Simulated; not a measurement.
# Sr2Ga2O5: what a guessed cell relaxes into, part 2 of 4

The task: take a trial cell of Sr2Ga2O5 to zero force and stress, then test the end with a random kick.

DFT PBE, scalar-relativistic, plane waves, PAW. The steps go on from the part before.

**4. A loose first relaxation**

input.yaml

```yaml
crystal:
  lattice:
    - [4.0355156, 0.0, 0.0]
    - [0.0, 4.0355156, 0.0]
    - [0.0, 0.0, 8.05166984]
  atoms:
    - { symbol: Sr, position: [0.0, 0.0, 0.0] }
    - { symbol: Sr, position: [0.0, 0.0, 0.5] }
    - { symbol: Ga, position: [0.5, 0.5, 0.256632] }
    - { symbol: Ga, position: [0.5, 0.5, 0.743368] }
    - { symbol: O, position: [0.5, 0.0, 0.2209] }
    - { symbol: O, position: [0.5, 0.0, 0.7791] }
    - { symbol: O, position: [0.5, 0.5, 0.5] }
    - { symbol: O, position: [0.0, 0.5, 0.2209] }
    - { symbol: O, position: [0.0, 0.5, 0.7791] }
basis:
  ecutwfc: 420
kpoints:
  mp_grid: { grid: [4, 4, 2] }
hamiltonian:
  xc: pbe
scf:
  occupations: { method: gaussian, width: 0.1 }
  lower_state_search: "off"
output:
  forces: true
  stress: true
  eigenvalues: true
relax:
  adjacent_minimum: "off"
  f_tol: 0.04
  max_steps: 70
  cell: { stress_tol: 0.4 }
```

Run with:

```
$ dft run input.yaml --threads 1 --pin off --max-ram 2560MiB --backend cpu --events-out ev --progress --plain --runs-dir out
```

The program printed:

```text
Warning: RAYON_NUM_THREADS=1 ignored (pool sized by the plan → 1); use --threads N
Engine: dft, x86_64-unknown-linux-gnu
Pseudopotentials: kind: paw
Pseudopotential: Sr, paw, valence charge 10, recommended cutoff 420 eV (normal), Sr.paw
Pseudopotential: Ga, paw, valence charge 13, recommended cutoff 420 eV (normal), Ga.paw
Pseudopotential: O, paw, valence charge 6, recommended cutoff 420 eV (normal), O.paw
Functional definition: PBE
  parameter kappa = 0.804
  parameter beta = 0.06672455060314922
  exchange = pbe_x(kappa = kappa, mu = beta*pi^2/3)
  correlation = pbe_c(beta = beta)
Crystal: 9 atoms, lattice volume = 131.125 Å³
Basis set: ecut = 420 eV, 2587 PW (Γ), exchange–correlation on 54×54×108 points (8 copies of the dense FFT grid, shifted against one another)
Bands: 47, of which v1, the nominal top of the filled ones, is band 38 counted from 1 (37 counted from 0)
Symmetry: 16 space group operations
Space group: P4/mmm (ITA 123), of the structure as read, at distance tolerance 5.1e-5 Å
k-points: 12 of 32
Non-local potential: Sr, projectors of the file, l = 0: 3, l = 1: 2, l = 2: 2
Non-local potential: Ga, projectors of the file, l = 0: 2, l = 1: 2, l = 2: 3, l = 3: 1
Non-local potential: O, projectors of the file, l = 0: 2, l = 1: 2, l = 2: 1
PAW form: soft (Blöchl's): semilocal exchange-correlation on the pseudo side does not see the compensation charge
PAW one-centre angular grid: Sr, 110 points (default); XC on 64 Gauss nodes
PAW one-centre angular grid: Ga, 590 points (default); XC on 64 Gauss nodes
PAW one-centre angular grid: O, 110 points (default); XC on 64 Gauss nodes
Initial density: superposition of atomic densities (neutral atoms: chi_scale 0, normalization atom), corrected by the library's trained network
Initial wavefunctions: pseudopotential atomic-orbital guess
Functional: x = pbe(κ = 0.804, μ = 0.2195149727645171), c = pbe(β = 0.06672455060314922)
SCF iter   1: F=—  HF=-17498.889899 eV  |F-HF|=—  |Δ(HF+E_count)|=         —  Δρ=2.25e-3  dr2=4.64e-3  ethr=1.77e-3  ⟨swp⟩=9.5  Hψ=2922  notcnv=0  defer=6
preconditioner: auto → LDOS  [insulator: Δε(μ)=0.860 eV  Ē_g=15.476 eV  σ=0.100 eV  W_gap=0.51  n_scr=38 (ndim 8)  ℏωp=27.5 eV  f_vac=0.013  D(μ)=0.88/eV (n_scr^D=2)  ε∞_Penn≈4.2  β→1.0]
SCF iter   2: F=—  HF=-17498.893754 eV  |F-HF|=—  |Δ(HF+E_count)|=   3.85e-3  Δρ=1.24e-3  dr2=3.22e-3  ethr=6.10e-6  ⟨swp⟩=2.4  Hψ=1130  notcnv=0  defer=11
SCF iter   3: F=—  HF=-17498.893062 eV  |F-HF|=—  |Δ(HF+E_count)|=   6.92e-4  Δρ=8.10e-4  dr2=9.56e-4  ethr=4.24e-6  ⟨swp⟩=2.0  Hψ=960  notcnv=0  defer=11
SCF iter   4: F=—  HF=-17498.892858 eV  |F-HF|=—  |Δ(HF+E_count)|=   2.04e-4  Δρ=1.99e-4  dr2=1.21e-4  ethr=1.26e-6  ⟨swp⟩=2.0  Hψ=942  notcnv=0  defer=11
SCF iter   5: F=—  HF=-17498.892833 eV  |F-HF|=—  |Δ(HF+E_count)|=   2.44e-5  Δρ=1.07e-4  dr2=1.59e-5  ethr=1.60e-7  ⟨swp⟩=2.1  Hψ=792  notcnv=0  defer=11
SCF iter   6: F=—  HF=-17498.892862 eV  |F-HF|=—  |Δ(HF+E_count)|=   2.85e-5  Δρ=3.27e-5  dr2=1.64e-6  ethr=2.09e-8  ⟨swp⟩=2.0  Hψ=778  notcnv=0  defer=11
SCF iter   7: F=—  HF=-17498.892862 eV  |F-HF|=—  |Δ(HF+E_count)|=   1.25e-7  Δρ=1.08e-5  dr2=1.44e-7  ethr=2.16e-9  ⟨swp⟩=2.0  Hψ=679  notcnv=0  defer=11
SCF iter   8: F=-17498.892862 eV  HF=-17498.892862 eV  |F-HF|=2.88e-9  |Δ(HF+E_count)|=   1.11e-9  Δρ=1.79e-6  dr2=3.50e-9  ethr=1.32e-10  ⟨swp⟩=11.8  Hψ=2624  notcnv=0
SCF 1 converged in 8 iterations: F = -17498.892862 eV  dr2 = 3.50e-9
relax step   1: F+E_penalty+E_count = -17498.89286161 eV  Δ(F+E_penalty+E_count) = +0.000e0 eV  max|allowed force component| = 1.018e0 eV/Å  Δτ_max = 0.0000 Å  P = -9.966 GPa  Ω = 131.125 Å³  (8 SCF iters, dr2 threshold 1.00e-7 eV, accepted)
Crystal: 9 atoms, lattice volume = 118.403 Å³
Basis set: ecut = 420 eV, 2337 PW (Γ), exchange–correlation on 54×54×108 points (8 copies of the dense FFT grid, shifted against one another)
Initial density: handed on by an earlier stage of this run
Initial wavefunctions: those handed on with the density
iter 1 solved again at ethr=2.13e-4 eV; its pass at ethr=3.10e-3 eV (dr2=1.62e-1 eV) is discarded
SCF iter   1: F=—  HF=-17499.256735 eV  |F-HF|=—  |Δ(HF+E_count)|=         —  Δρ=1.60e-2  dr2=1.62e-1  ethr=2.13e-4  ⟨swp⟩=1.9  Hψ=3130  notcnv=0
preconditioner: auto → Resta (q_TF=auto, 2.534 Å⁻¹)  ε∞=4.3  [insulator: Δε(μ)=0.408 eV  Ē_g=15.928 eV  σ=0.100 eV  W_gap=1.00  n_scr=38 (ndim 8)  ℏωp=29.0 eV  f_vac=0.000  D(μ)=0.01/eV (n_scr^D=0)  ε∞_Penn≈4.3]
SCF iter   2: F=—  HF=-17499.227842 eV  |F-HF|=—  |Δ(HF+E_count)|=   2.89e-2  Δρ=7.76e-3  dr2=4.50e-2  ethr=2.13e-4  ⟨swp⟩=3.1  Hψ=1000  notcnv=0
SCF iter   3: F=—  HF=-17499.221260 eV  |F-HF|=—  |Δ(HF+E_count)|=   6.58e-3  Δρ=2.77e-3  dr2=1.03e-2  ethr=5.92e-5  ⟨swp⟩=3.2  Hψ=1008  notcnv=0
SCF iter   4: F=—  HF=-17499.219666 eV  |F-HF|=—  |Δ(HF+E_count)|=   1.59e-3  Δρ=8.97e-4  dr2=9.67e-4  ethr=1.35e-5  ⟨swp⟩=2.0  Hψ=949  notcnv=0
SCF iter   5: F=—  HF=-17499.219893 eV  |F-HF|=—  |Δ(HF+E_count)|=   2.28e-4  Δρ=6.38e-4  dr2=4.02e-4  ethr=1.27e-6  ⟨swp⟩=2.0  Hψ=989  notcnv=0
SCF iter   6: F=—  HF=-17499.219830 eV  |F-HF|=—  |Δ(HF+E_count)|=   6.35e-5  Δρ=1.33e-4  dr2=2.11e-5  ethr=5.29e-7  ⟨swp⟩=2.0  Hψ=969  notcnv=0
SCF iter   7: F=—  HF=-17499.219854 eV  |F-HF|=—  |Δ(HF+E_count)|=   2.45e-5  Δρ=3.50e-5  dr2=1.84e-6  ethr=2.78e-8  ⟨swp⟩=2.0  Hψ=851  notcnv=0
SCF iter   8: F=-17499.219855 eV  HF=-17499.219856 eV  |F-HF|=6.62e-7  |Δ(HF+E_count)|=   1.53e-6  Δρ=2.34e-5  dr2=5.31e-7  ethr=1.18e-9  ⟨swp⟩=9.1  Hψ=2780  notcnv=0
SCF 2 converged in 8 iterations: F = -17499.219855 eV  dr2 = 5.31e-7
relax step   2: F+E_penalty+E_count = -17499.21985492 eV  Δ(F+E_penalty+E_count) = -3.270e-1 eV  max|allowed force component| = 5.810e-1 eV/Å  Δτ_max = 0.1181 Å  P = -0.121 GPa  Ω = 118.403 Å³  energy of the carried Pulay correction = +4.163e-2 eV  (8 SCF iters, dr2 threshold 9.00e-7 eV, accepted)
Crystal: 9 atoms, lattice volume = 118.536 Å³
Basis set: ecut = 420 eV, 2323 PW (Γ), exchange–correlation on 54×54×108 points (8 copies of the dense FFT grid, shifted against one another)
iter 1 solved again at ethr=2.96e-4 eV; its pass at ethr=3.10e-3 eV (dr2=2.25e-1 eV) is discarded
SCF iter   1: F=—  HF=-17499.393781 eV  |F-HF|=—  |Δ(HF+E_count)|=         —  Δρ=2.30e-2  dr2=2.25e-1  ethr=2.96e-4  ⟨swp⟩=1.8  Hψ=3189  notcnv=0
preconditioner: auto → Resta (q_TF=auto, 2.533 Å⁻¹)  ε∞=4.2  [insulator: Δε(μ)=0.544 eV  Ē_g=16.085 eV  σ=0.100 eV  W_gap=1.00  n_scr=38 (ndim 8)  ℏωp=28.9 eV  f_vac=0.026  D(μ)=0.00/eV (n_scr^D=0)  ε∞_Penn≈4.2]
SCF iter   2: F=—  HF=-17499.345438 eV  |F-HF|=—  |Δ(HF+E_count)|=   4.83e-2  Δρ=1.07e-2  dr2=4.30e-2  ethr=2.96e-4  ⟨swp⟩=2.5  Hψ=972  notcnv=0
SCF iter   3: F=—  HF=-17499.343637 eV  |F-HF|=—  |Δ(HF+E_count)|=   1.80e-3  Δρ=2.25e-3  dr2=3.97e-3  ethr=5.65e-5  ⟨swp⟩=2.1  Hψ=964  notcnv=0
SCF iter   4: F=—  HF=-17499.344020 eV  |F-HF|=—  |Δ(HF+E_count)|=   3.82e-4  Δρ=6.93e-4  dr2=7.40e-4  ethr=5.23e-6  ⟨swp⟩=2.0  Hψ=927  notcnv=0
SCF iter   5: F=—  HF=-17499.344073 eV  |F-HF|=—  |Δ(HF+E_count)|=   5.30e-5  Δρ=1.85e-4  dr2=5.21e-5  ethr=9.74e-7  ⟨swp⟩=2.2  Hψ=775  notcnv=0
SCF iter   6: F=—  HF=-17499.344094 eV  |F-HF|=—  |Δ(HF+E_count)|=   2.16e-5  Δρ=1.58e-4  dr2=2.38e-5  ethr=6.86e-8  ⟨swp⟩=2.1  Hψ=988  notcnv=0
SCF iter   7: F=—  HF=-17499.344090 eV  |F-HF|=—  |Δ(HF+E_count)|=   3.91e-6  Δρ=2.91e-5  dr2=1.26e-6  ethr=3.13e-8  ⟨swp⟩=2.0  Hψ=969  notcnv=0
SCF iter   8: F=-17499.344091 eV  HF=-17499.344091 eV  |F-HF|=1.21e-7  |Δ(HF+E_count)|=   9.57e-7  Δρ=8.39e-6  dr2=1.16e-7  ethr=1.18e-9  ⟨swp⟩=7.6  Hψ=2536  notcnv=0
the search or the solves at the SCF's close seem to have found levels that the self-consistency loop had missed (the run counts 1). By its estimate they hold under 1e-12 electrons; where the run keeps them, the occupations were computed again with them
SCF 3 converged in 8 iterations: F = -17499.344091 eV  dr2 = 1.16e-7
relax step   3: F+E_penalty+E_count = -17499.34409134 eV  Δ(F+E_penalty+E_count) = -1.242e-1 eV  max|allowed force component| = 2.247e-1 eV/Å  Δτ_max = 0.1208 Å  P = +1.743 GPa  Ω = 118.536 Å³  energy of the carried Pulay correction = +4.117e-2 eV  (8 SCF iters, dr2 threshold 9.00e-7 eV, accepted)
[... 11 lines left out ...]
relax step   4: F+E_penalty+E_count = -17499.37247608 eV  Δ(F+E_penalty+E_count) = -2.838e-2 eV  max|allowed force component| = 6.542e-2 eV/Å  Δτ_max = 0.0330 Å  P = -0.449 GPa  Ω = 119.785 Å³  energy of the carried Pulay correction = +3.690e-2 eV  (6 SCF iters, dr2 threshold 9.00e-7 eV, accepted)
[... 9 lines left out ...]
relax step   5: F+E_penalty+E_count = -17499.37410544 eV  Δ(F+E_penalty+E_count) = -1.629e-3 eV  max|allowed force component| = 2.235e-2 eV/Å  Δτ_max = 0.0036 Å  P = -0.066 GPa  Ω = 119.487 Å³  energy of the carried Pulay correction = +3.791e-2 eV  (5 SCF iters, dr2 threshold 6.27e-7 eV, accepted)
[... 9 lines left out ...]
relax step   6: F+E_penalty+E_count = -17499.35023364 eV  Δ(F+E_penalty+E_count) = +2.387e-2 eV  max|allowed force component| = 2.191e-2 eV/Å  Δτ_max = 0.0000 Å  P = -0.420 GPa  Ω = 119.487 Å³  stress off target by 4.46e-1 GPa  SCF on the basis re-selected at this cell (its energy is not comparable with the rows above)  (5 SCF iters)
[... 10 lines left out ...]
relax step   7: F+E_penalty+E_count = -17499.35229313 eV  Δ(F+E_penalty+E_count) = -2.059e-3 eV  max|allowed force component| = 6.842e-3 eV/Å  Δτ_max = 0.0025 Å  P = -0.019 GPa  Ω = 119.073 Å³  energy of the carried Pulay correction = +1.414e-3 eV  (5 SCF iters, dr2 threshold 4.98e-7 eV, accepted)
iter 1 solved again at ethr=1.29e-6 eV; its pass at ethr=3.10e-3 eV (dr2=9.77e-4 eV) is discarded
SCF iter   1: F=—  HF=-17499.351085 eV  |F-HF|=—  |Δ(HF+E_count)|=         —  Δρ=2.62e-5  dr2=2.17e-7  ethr=1.29e-6  ⟨swp⟩=3.1  Hψ=4205  notcnv=0
eigensolver tolerance schedule: the retry pair's looser diagonalisation over-reported the residual by 4492.04 of it (diagonalisation noise at an unbounded share of the residual, at the tolerance the schedule requests for it); recorded, not acted on — ethr = c·dr2/N_el stays at c = 1.0e-1
preconditioner: auto → Resta (q_TF=auto, 2.532 Å⁻¹)  ε∞=4.3  [insulator: Δε(μ)=0.357 eV  Ē_g=15.955 eV  σ=0.100 eV  W_gap=0.99  n_scr=38 (ndim 8)  ℏωp=28.9 eV  f_vac=0.020  D(μ)=0.04/eV (n_scr^D=0)  ε∞_Penn≈4.3]
SCF iter   2: F=—  HF=-17499.351105 eV  |F-HF|=—  |Δ(HF+E_count)|=   2.02e-5  Δρ=1.35e-5  dr2=5.58e-8  ethr=2.86e-10  ⟨swp⟩=3.8  Hψ=1463  notcnv=0
SCF iter   3: F=—  HF=-17499.351105 eV  |F-HF|=—  |Δ(HF+E_count)|=   9.65e-8  Δρ=5.75e-6  dr2=2.12e-8  ethr=7.35e-11  ⟨swp⟩=2.0  Hψ=928  notcnv=0
SCF iter   4: F=-17499.351105 eV  HF=-17499.351105 eV  |F-HF|=1.37e-9  |Δ(HF+E_count)|=   2.03e-8  Δρ=1.54e-6  dr2=3.28e-9  ethr=7.58e-12  ⟨swp⟩=5.7  Hψ=2715  notcnv=0
SCF 8 converged in 4 iterations: F = -17499.351105 eV  dr2 = 3.28e-9
relax step   8: F+E_penalty+E_count = -17499.35110502 eV  Δ(F+E_penalty+E_count) = +1.188e-3 eV  max|allowed force component| = 6.470e-3 eV/Å  Δτ_max = 0.0000 Å  P = -0.031 GPa  Ω = 119.073 Å³  stress off target by 3.94e-2 GPa  SCF on the basis re-selected at this cell (its energy is not comparable with the rows above)  (4 SCF iters)
basis re-selected at this cell: Δ(F+E_penalty+E_count) = +1.188e-3 eV, ΔP = -0.012 GPa vs the last step (what re-selecting the basis moved, of the pressure what is left beyond the Pulay correction that the steps carried, after the strain that the cell walked since its last selection, with what the two solves' SCF thresholds leave and, on support functions, any second-order correction that the steps lacked; it is no measure of the basis error at this ecutwfc). This SCF's stress stands 3.94e-2 GPa from its target on what of the cell is left free (relax.cell.stress_tol is 4.00e-1 GPa) and its largest allowed force component is 6.47e-3 eV/Å (relax.f_tol is 4.00e-2 eV/Å): within both
SCF converged after 4 iterations
Free energy (F): -17499.351105 eV
Harris-Foulkes:  -17499.351105 eV  (|F-HF|=1.37e-9)
Internal energy: -17499.350926 eV  (E = F + TS)
E sigma→0 (E₀):  -17499.351016 eV
Entropy (-TS):   -0.000179 eV (-0.020 meV/atom)
Fermi energy:    9.278217 eV
--- Per-component energies (eV) ---
  E_band       = -152.957860
  E_kinetic    = 1602.443051
  E_local      = -6722.269628  (includes V_loc(G=0)·N_el)
  E_nonlocal   = 1510.176722
  E_hartree    = 2741.611890
  E_xc         = -854.032266
  E_vxc        = -912.276889  (∫ρ·V_xc dr)
  E_paw        = -10176.121630  (= ΣΔE_a)
  E_vpaw       = -1114.267403  (= ΣTr[D̂ρ^β])
  E_aug_tail   = 0.012125  (compensation charges beyond the density's cutoff)
  E_ewald      = -5601.171190
  E_smearing   = -0.000179  (= −TS)
  E_closure    = -0.000000  (closes the sum)
  Σ components = -17499.351105   (vs F -17499.351105, Δ=0.00e0)
--- Forces (eV/Å), atoms counted from 1 ---
  atom   1  Sr     0.00000000     0.00000000     0.00000000
  atom   2  Sr     0.00000000     0.00000000     0.00000000
  atom   3  Ga     0.00000000     0.00000000    -0.00647002
  atom   4  Ga     0.00000000     0.00000000     0.00647002
  atom   5  O      0.00000000     0.00000000     0.00369818
  atom   6  O      0.00000000     0.00000000    -0.00369818
  atom   7  O      0.00000000     0.00000000     0.00000000
  atom   8  O      0.00000000     0.00000000     0.00369818
  atom   9  O      0.00000000     0.00000000    -0.00369818
  max |Σ_I F_I| component: 1.73e-18 eV/Å
--- Stress (GPa, compression-positive) ---
       -0.039440       0.000000       0.000000
        0.000000      -0.039440       0.000000
        0.000000       0.000000      -0.013613
  P = ⅓ Tr σ = -0.0308 GPa (-0.308 kbar)
--- Band table (eV; the first three rows and the last of 12) ---
  k-point 0: bands = ["-24.7162", "-23.4125", "-9.2423", "-9.2301", "-8.5512", "-7.8135", "-7.7590", "-6.6785", "-6.6785", "-6.5628", "-5.5230", "-5.5230", "-5.0788", "-4.6073", "-4.6073", "-4.6069", "-4.6069", "-4.4902", "-4.4601", "-4.4587", "-4.0463", "-3.5280", "-3.5024", "3.5015", "4.4447", "4.4447", "4.4750", "4.4750", "5.4613", "6.8887", "7.0453", "7.0453", "7.6178", "7.8730", "7.9650", "7.9650", "8.3345", "8.3345", "9.4519", "11.8366", "13.3956", "14.0233", "14.7165", "15.6691", "15.7369", "15.7369", "16.0173"]
  k-point 1: bands = ["-24.7161", "-23.4126", "-9.3614", "-8.9375", "-8.7571", "-7.8072", "-7.7654", "-6.6782", "-6.6782", "-6.5117", "-5.5231", "-5.5231", "-5.0237", "-4.7186", "-4.6225", "-4.6225", "-4.5925", "-4.5925", "-4.4597", "-4.4591", "-3.8729", "-3.5275", "-3.5029", "3.3195", "4.3323", "4.3323", "4.6184", "4.6184", "6.4424", "6.4557", "6.9824", "6.9824", "7.0969", "7.5871", "8.0662", "8.0662", "8.2412", "8.2412", "10.5265", "10.7613", "13.7037", "14.2959", "15.2065", "15.8945", "15.9557", "15.9557", "16.0462"]
  k-point 2: bands = ["-24.7060", "-23.4004", "-9.3386", "-8.9296", "-8.5060", "-7.8922", "-7.8113", "-6.6507", "-6.5631", "-6.5462", "-5.5033", "-5.4988", "-5.1081", "-4.6453", "-4.6396", "-4.6215", "-4.6059", "-4.5536", "-4.4748", "-4.4615", "-4.1294", "-3.8698", "-3.7282", "2.9362", "4.2326", "4.5368", "4.7379", "5.1041", "5.6221", "6.4991", "6.8496", "7.2244", "7.4240", "7.5668", "7.5698", "7.7002", "7.7482", "8.0494", "11.2956", "13.2167", "14.2243", "15.0045", "15.2160", "15.9732", "15.9764", "16.2626", "16.3220"]
  k-point 11: bands = ["-24.6779", "-23.3649", "-9.0110", "-8.2085", "-8.2085", "-7.9517", "-7.9517", "-6.7603", "-6.7603", "-6.6967", "-5.5223", "-5.1972", "-5.1972", "-4.8980", "-4.7475", "-4.7473", "-4.5543", "-4.5543", "-4.5426", "-4.5426", "-4.5022", "-4.4701", "-4.3984", "0.6571", "1.9919", "5.1322", "5.7668", "6.0801", "6.0801", "6.2362", "6.9917", "6.9917", "7.7631", "7.7631", "8.3639", "8.3913", "8.9617", "9.0780", "12.3769", "14.3908", "14.8244", "14.8244", "16.6401", "17.0955", "17.0955", "17.1490", "17.9415"]
--- Relaxed structure (6 steps of the walk, 6 accepted, 2 SCFs on fresh bases) ---
  F+E_penalty+E_count = -17499.35110502 eV   max|allowed force component| = 6.470e-3 eV/Å   (the final SCF, on the basis selected at the relaxed cell)
  cell:  # Å, volume = 119.0725 Å³
    - [3.9000989227194447, 1.2238687057247381e-33, 0.0]
    - [1.2238687057247381e-33, 3.9000989227194447, 0.0]
    - [0.0, 0.0, 7.828170038704813]
  atoms:
    - { symbol: Sr, position: [2.630647764751424e-35, -1.0460449773224166e-35, 6.227820001801585e-19] }
    - { symbol: Sr, position: [1.0646873630568754e-35, -5.6134294822648505e-36, 0.49999999999999994] }
    - { symbol: Ga, position: [0.5, 0.5, 0.2597644471876397] }
    - { symbol: Ga, position: [0.5, 0.5, 0.7402355528123603] }
    - { symbol: O, position: [0.5, 1.2842532394849359e-36, 0.21744414256863212] }
    - { symbol: O, position: [0.5, 9.114055247957623e-37, 0.7825558574313677] }
    - { symbol: O, position: [0.5, 0.5, 0.49999999999999994] }
    - { symbol: O, position: [2.7052173076892597e-35, 0.5, 0.21744414256863212] }
    - { symbol: O, position: [3.972899537632467e-35, 0.5, 0.7825558574313677] }
```

Run time: 32 s. Hardware: 1 thread of Intel Xeon Platinum 8488C (Sapphire Rapids), shared host; peak memory 0.46 GiB.

Relaxation path:

| step | E - E(step 1) (eV/cell) | largest force component (eV/Å) | pressure (GPa) | volume (Å³) |
| --- | --- | --- | --- | --- |
| 1 | 0.0000 | 1.0175 | -9.97 | 131.12 |
| 2 | -0.3270 | 0.5810 | -0.12 | 118.40 |
| 3 | -0.4512 | 0.2247 | 1.74 | 118.54 |
| 4 | -0.4796 | 0.0654 | -0.45 | 119.79 |
| 5 | -0.4812 | 0.0223 | -0.07 | 119.49 |
| 6 | -0.4574 | 0.0219 | -0.42 | 119.49 |
| 7 | -0.4594 | 0.0068 | -0.02 | 119.07 |
| 8 | -0.4582 | 0.0065 | -0.03 | 119.07 |

Step 1 is the start. Steps 6, 8 each repeat the geometry before them on a plane-wave basis chosen anew, so the energy can jump there without any move.

|  | before | after | change |
| --- | --- | --- | --- |
| a (Å) | 4.036 | 3.900 | -3.4 % |
| b (Å) | 4.036 | 3.900 | -3.4 % |
| c (Å) | 8.052 | 7.828 | -2.8 % |
| volume (Å³/atom) | 14.57 | 13.23 | -9.2 % |
| shortest distance (Å) | 1.960 | 1.881 | -4.0 % |
| space group (0.01 Å) | P4/mmm | P4/mmm | same |

The run keeps the 16 symmetry operations of the start, so it could not have lowered the symmetry.

(Part 2 of 4 ends here.)
